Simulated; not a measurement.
**NiO2: how settings move the results**

This session on NiO2 sets out to see how the occupation rule and width moves the results, then make a cell with atoms moved and axes strained at random.

Computed with an electronic-structure code (DFT PBEsol, scalar-relativistic, plane waves, PAW, unless a step's input says otherwise).

1 further run of the same task is left out (set aside as unsound or not needed). Runs told in other sessions of the task aren't counted.

**1. The system as given**

It takes space group C2/m (No. 12, monoclinic). The conventional cell has a = 4.875 Å, b = 2.814 Å, c = 4.802 Å, α = 90.00°, β = 109.55°, γ = 90.00°. Around Ni (site symmetry 2/m) lie 6 O at 1.92 to 1.95 Å. Around O (site symmetry m) lie 3 Ni at 1.92 to 1.95 Å.

Cell or atoms stand a little off a more symmetric structure (R-3m at a tolerance of 0.3 Å), so results at this geometry aren't those of that ideal crystal.

Structure file:

```cif
data_structure
_symmetry_space_group_name_H-M 'P 1'
_symmetry_Int_Tables_number 1
_cell_length_a 2.8146
_cell_length_b 2.8146
_cell_length_c 4.8023
_cell_angle_alpha 106.851
_cell_angle_beta 106.851
_cell_angle_gamma 59.987
_cell_volume 31.04
loop_
_atom_site_label
_atom_site_type_symbol
_atom_site_fract_x
_atom_site_fract_y
_atom_site_fract_z
_atom_site_occupancy
Ni1 Ni 0.00000 0.00000 0.00000 1
O1 O 0.73800 0.73800 0.23100 1
O2 O 0.26200 0.26200 0.76900 1
```

Source of the structure: the Crystallography Open Database. It is taken as it stands there.

**2. The base run, which the others are set against**

File input.yaml:

```yaml
crystal:
  lattice:
    - [2.4377, -1.40705, 0.0]
    - [2.4377, 1.40705, 0.0]
    - [-1.60732, 0.0, 4.52531]
  atoms:
    - { symbol: Ni, position: [0.0, 0.0, 0.0] }
    - { symbol: O, position: [0.738, 0.738, 0.231] }
    - { symbol: O, position: [0.262, 0.262, 0.769] }
basis:
  ecutwfc: 420
kpoints:
  mp_grid: { grid: [12, 12, 6] }
hamiltonian:
  xc: pbesol
scf:
  occupations: { method: gaussian, width: 0.02 }
output:
  forces: true
  stress: true
  eigenvalues: true
  populations: true
```

It was run beforehand and gave: -2307.8478 eV/atom at zero smearing, pressure -17.37 GPa, largest force 2.117 eV/Å, gap on the mesh 0.68 eV, in 7 SCF cycles and 24 s.

**3. Occupation rule and width set to Gaussian 0.04 eV**

input.yaml, as its differences from that of step 2:

```diff
@@ -16,3 +16,3 @@
 scf:
-  occupations: { method: gaussian, width: 0.02 }
+  occupations: { method: gaussian, width: 0.04 }
 output:
@@ -21,2 +21 @@
   eigenvalues: true
-  populations: true
```

Run with:

```console
$ dft run input.yaml --threads 1 --pin off --max-ram 2560MiB --backend cpu --events-out ev --progress --plain --runs-dir out
```

The program printed, shortened:

```text
Warning: RAYON_NUM_THREADS=1 ignored (pool sized by the plan → 1); use --threads N
[...]
Pseudopotentials: kind: paw
Pseudopotential: Ni, paw, valence charge 18, recommended cutoff 420 eV (normal), Ni.paw
Pseudopotential: O, paw, valence charge 6, recommended cutoff 420 eV (normal), O.paw
Functional definition: PBEsol
[...]
Crystal: 3 atoms, lattice volume = 31.043 Å³
Basis set: ecut = 420 eV, 613 PW (Γ), exchange–correlation on 40×40×72 points (8 copies of the dense FFT grid, shifted against one another)
Bands: 19, of which v1, the nominal top of the filled ones, is band 15 counted from 1 (14 counted from 0)
Symmetry: 4 space group operations
Space group: C2/m (ITA 12), of the structure as read, at distance tolerance 3.1e-5 Å
k-points: 242 of 864
[...]
SCF iter   1: F=—  HF=-6923.558731 eV  |F-HF|=—  |Δ(HF+E_count)|=         —  Δρ=1.61e-2  dr2=5.69e-2  ethr=1.77e-3  ⟨swp⟩=5.6  Hψ=19510  notcnv=0
[...]
SCF iter   7: F=-6923.543297 eV  HF=-6923.543297 eV  |F-HF|=7.21e-8  |Δ(HF+E_count)|=   1.22e-7  Δρ=1.84e-5  dr2=9.38e-8  ethr=3.33e-10  ⟨swp⟩=5.9  Hψ=21427  notcnv=0
[...]
SCF converged after 7 iterations
Free energy (F): -6923.543297 eV
[...]
E sigma→0 (E₀):  -6923.543297 eV
Fermi energy:    7.624440 eV
[...]
--- Forces (eV/Å), atoms counted from 1 ---
  atom   1  Ni     0.00000000     0.00000000     0.00000000
  atom   2  O      0.20369790     0.00000000    -2.10722127
  atom   3  O     -0.20369790    -0.00000000     2.10722127
[...]
--- Stress (GPa, compression-positive) ---
      -16.135477      -0.000000       2.146759
       -0.000000     -15.075497       0.000000
        2.146768       0.000000     -20.897107
  P = ⅓ Tr σ = -17.3694 GPa (-173.694 kbar)
--- Band table (eV; the first three rows and the last of 242) ---
  k-point 0: bands = ["-96.4058", "-56.9441", "-56.9104", "-56.8157", "-11.6871", "-9.6723", "1.5343", "2.5266", "2.6090", "5.3710", "5.4091", "6.4345", "6.5032", "6.6797", "6.8344", "9.1027", "9.2164", "14.4439", "18.0060"]
[...]
```

Run time: 18 s. Hardware: 1 thread of Intel Xeon at 2.50GHz (Skylake/Cascade Lake), shared host; peak memory 0.42 GiB.

Result: -2307.8478 eV/atom at zero smearing, pressure -17.37 GPa, largest force 2.117 eV/Å and a gap of 0.68 eV on the mesh.

**4. Occupation rule and width: Gaussian 0.15000000000000002 eV**

input.yaml, as its differences from that of step 3:

```diff
@@ -16,3 +16,3 @@
 scf:
-  occupations: { method: gaussian, width: 0.04 }
+  occupations: { method: gaussian, width: 0.15 }
 output:
```

Run with:

```console
$ dft run input.yaml --threads 1 --pin off --max-ram 2560MiB --backend cpu --events-out ev --progress --plain --runs-dir out
```

The program printed, shortened:

```text
Warning: RAYON_NUM_THREADS=1 ignored (pool sized by the plan → 1); use --threads N
[...]
[... 4 set-up lines as earlier in the session ...]
[...]
Crystal: 3 atoms, lattice volume = 31.043 Å³
Basis set: ecut = 420 eV, 613 PW (Γ), exchange–correlation on 40×40×72 points (8 copies of the dense FFT grid, shifted against one another)
Bands: 19, of which v1, the nominal top of the filled ones, is band 15 counted from 1 (14 counted from 0)
[... 2 set-up lines as earlier in the session ...]
k-points: 242 of 864
[...]
SCF iter   1: F=—  HF=-6923.558781 eV  |F-HF|=—  |Δ(HF+E_count)|=         —  Δρ=1.61e-2  dr2=5.69e-2  ethr=1.77e-3  ⟨swp⟩=5.1  Hψ=18417  notcnv=0
[...]
SCF iter   7: F=-6923.543298 eV  HF=-6923.543298 eV  |F-HF|=6.40e-8  |Δ(HF+E_count)|=   1.09e-7  Δρ=1.73e-5  dr2=8.68e-8  ethr=3.33e-10  ⟨swp⟩=6.0  Hψ=21495  notcnv=0
[...]
SCF converged after 7 iterations
Free energy (F): -6923.543298 eV
[...]
E sigma→0 (E₀):  -6923.543295 eV
Entropy (-TS):   -0.000006 eV (-0.002 meV/atom)
Fermi energy:    7.649691 eV
[...]
--- Forces (eV/Å), atoms counted from 1 ---
  atom   1  Ni     0.00000000     0.00000000     0.00000000
  atom   2  O      0.20369114     0.00000000    -2.10720335
  atom   3  O     -0.20369114    -0.00000000     2.10720335
[...]
--- Stress (GPa, compression-positive) ---
      -16.135064      -0.000000       2.146687
       -0.000000     -15.075210       0.000000
        2.146696       0.000000     -20.896915
  P = ⅓ Tr σ = -17.3691 GPa (-173.691 kbar)
--- Band table (eV; the first three rows and the last of 242) ---
  k-point 0: bands = ["-96.4058", "-56.9441", "-56.9104", "-56.8157", "-11.6870", "-9.6723", "1.5343", "2.5266", "2.6090", "5.3710", "5.4091", "6.4346", "6.5032", "6.6797", "6.8344", "9.1027", "9.2164", "14.4439", "18.0060"]
[...]
```

Wall time 17 s (1 thread of Intel Xeon at 2.50GHz (Skylake/Cascade Lake), shared host); peak memory 0.42 GiB.

Read-out: -2307.8478 eV/atom at zero smearing, pressure -17.37 GPa, largest force 2.117 eV/Å and a gap of 0.68 eV on the mesh.

**5. Occupation rule and width set to Gaussian 0.28 eV**

input.yaml, as its differences from that of step 4:

```diff
@@ -16,3 +16,3 @@
 scf:
-  occupations: { method: gaussian, width: 0.15 }
+  occupations: { method: gaussian, width: 0.28 }
 output:
```

Run with:

```console
$ dft run input.yaml --threads 1 --pin off --max-ram 2560MiB --backend cpu --events-out ev --progress --plain --runs-dir out
```

The program printed, shortened:

```text
Warning: RAYON_NUM_THREADS=1 ignored (pool sized by the plan → 1); use --threads N
[...]
[... 4 set-up lines as earlier in the session ...]
[...]
Crystal: 3 atoms, lattice volume = 31.043 Å³
Basis set: ecut = 420 eV, 613 PW (Γ), exchange–correlation on 40×40×72 points (8 copies of the dense FFT grid, shifted against one another)
Bands: 19, of which v1, the nominal top of the filled ones, is band 15 counted from 1 (14 counted from 0)
[... 2 set-up lines as earlier in the session ...]
k-points: 242 of 864
[...]
SCF iter   1: F=—  HF=-6923.559023 eV  |F-HF|=—  |Δ(HF+E_count)|=         —  Δρ=1.60e-2  dr2=5.71e-2  ethr=1.77e-3  ⟨swp⟩=4.3  Hψ=17982  notcnv=0
[...]
SCF iter   7: F=-6923.543556 eV  HF=-6923.543556 eV  |F-HF|=5.94e-8  |Δ(HF+E_count)|=   1.09e-7  Δρ=1.68e-5  dr2=8.20e-8  ethr=3.33e-10  ⟨swp⟩=6.0  Hψ=21263  notcnv=0
[...]
SCF converged after 7 iterations
Free energy (F): -6923.543556 eV
[...]
E sigma→0 (E₀):  -6923.542566 eV
Entropy (-TS):   -0.001980 eV (-0.660 meV/atom)
Fermi energy:    7.686876 eV
[...]
--- Forces (eV/Å), atoms counted from 1 ---
  atom   1  Ni     0.00000000     0.00000000     0.00000000
  atom   2  O      0.20296526     0.00000000    -2.10585568
  atom   3  O     -0.20296526    -0.00000000     2.10585568
[...]
--- Stress (GPa, compression-positive) ---
      -16.109516      -0.000000       2.139500
       -0.000000     -15.063881       0.000000
        2.139509       0.000000     -20.900205
  P = ⅓ Tr σ = -17.3579 GPa (-173.579 kbar)
--- Band table (eV; the first three rows and the last of 242) ---
  k-point 0: bands = ["-96.4056", "-56.9436", "-56.9099", "-56.8162", "-11.6871", "-9.6724", "1.5340", "2.5267", "2.6093", "5.3712", "5.4091", "6.4344", "6.5032", "6.6793", "6.8342", "9.1029", "9.2164", "14.4438", "18.0058"]
[...]
```

Run time: 16 s. Hardware: 1 thread of Intel Xeon at 2.50GHz (Skylake/Cascade Lake), shared host; peak memory 0.42 GiB.

This run gives -2307.8475 eV/atom at zero smearing, pressure -17.36 GPa, largest force 2.116 eV/Å and a gap of 0.68 eV on the mesh.

**6. Occupation rule and width: Fermi–Dirac 0.15000000000000002 eV**

input.yaml, as its differences from that of step 5:

```diff
@@ -16,3 +16,3 @@
 scf:
-  occupations: { method: gaussian, width: 0.28 }
+  occupations: { method: fermi_dirac, width: 0.15 }
 output:
```

Run with:

```console
$ dft run input.yaml --threads 1 --pin off --max-ram 2560MiB --backend cpu --events-out ev --progress --plain --runs-dir out
```

The program printed, shortened:

```text
[...]
SCF converged after 7 iterations
Free energy (F): -6923.548182 eV
[...]
E sigma→0 (E₀):  -6923.535466 eV
Entropy (-TS):   -0.025433 eV (-8.478 meV/atom)
Fermi energy:    7.692312 eV
[...]
--- Forces (eV/Å), atoms counted from 1 ---
  atom   1  Ni     0.00000000     0.00000000     0.00000000
  atom   2  O      0.19849436     0.00000000    -2.09399566
  atom   3  O     -0.19849436    -0.00000000     2.09399566
[...]
--- Stress (GPa, compression-positive) ---
      -15.908982      -0.000000       2.095916
       -0.000000     -14.936759       0.000000
        2.095924       0.000000     -20.856944
  P = ⅓ Tr σ = -17.2342 GPa (-172.342 kbar)
--- Band table (eV; the first three rows and the last of 242) ---
  k-point 0: bands = ["-96.4051", "-56.9422", "-56.9079", "-56.8184", "-11.6869", "-9.6723", "1.5327", "2.5273", "2.6107", "5.3715", "5.4089", "6.4344", "6.5032", "6.6771", "6.8336", "9.1041", "9.2169", "14.4434", "18.0048"]
[...]
```

Wall time 17 s (1 thread of Intel Xeon at 2.50GHz (Skylake/Cascade Lake), shared host); peak memory 0.42 GiB.

This run gives -2307.8452 eV/atom at zero smearing, pressure -17.23 GPa, largest force 2.103 eV/Å and a gap of 0.68 eV on the mesh.

**7. Occupation rule and width: Methfessel–Paxton 0.15000000000000002 eV**

input.yaml, as its differences from that of step 6:

```diff
@@ -16,3 +16,3 @@
 scf:
-  occupations: { method: fermi_dirac, width: 0.15 }
+  occupations: { method: methfessel_paxton, width: 0.15 }
 output:
```

Run with:

```console
$ dft run input.yaml --threads 1 --pin off --max-ram 2560MiB --backend cpu --events-out ev --progress --plain --runs-dir out
```

The program printed, shortened:

```text
[...]
SCF converged after 7 iterations
Stability not checked: this state was not tested for a lower state beside it, because cold or Methfessel-Paxton smearing, or corrected tetrahedra, fill the levels in a way that the test cannot read (fill_not_monotonic; see scf.lower_state_search)
Free energy (F): -6923.543295 eV
[...]
E sigma→0 (E₀):  -6923.543303 eV
Entropy (-TS):   0.000031 eV (0.010 meV/atom)
Fermi energy:    7.656894 eV
Step filling:    the computed levels leave a gap of 0.6799 eV = 4.5 smearing widths at the electron count; against every level under it full and every level over it empty, smearing changes F+E_penalty+E_count by +2.51e-3 meV and its σ→0 estimate by -5.33e-3 meV
[...]
--- Forces (eV/Å), atoms counted from 1 ---
  atom   1  Ni     0.00000000     0.00000000     0.00000000
  atom   2  O      0.20373010     0.00000000    -2.10723782
  atom   3  O     -0.20373010    -0.00000000     2.10723782
[...]
--- Stress (GPa, compression-positive) ---
      -16.135799      -0.000000       2.147098
       -0.000000     -15.075172       0.000000
        2.147107       0.000000     -20.896793
  P = ⅓ Tr σ = -17.3693 GPa (-173.693 kbar)
--- Band table (eV; the first three rows and the last of 242) ---
  k-point 0: bands = ["-96.4058", "-56.9441", "-56.9104", "-56.8157", "-11.6870", "-9.6723", "1.5343", "2.5266", "2.6090", "5.3709", "5.4091", "6.4346", "6.5032", "6.6797", "6.8344", "9.1027", "9.2164", "14.4439", "18.0061"]
[...]
```

Run time: 16 s. Hardware: 1 thread of Intel Xeon at 2.50GHz (Skylake/Cascade Lake), shared host; peak memory 0.42 GiB.

Read-out: -2307.8478 eV/atom at zero smearing, pressure -17.37 GPa, largest force 2.117 eV/Å and a gap of 0.68 eV on the mesh.

(Continued in part 2 of 2.)
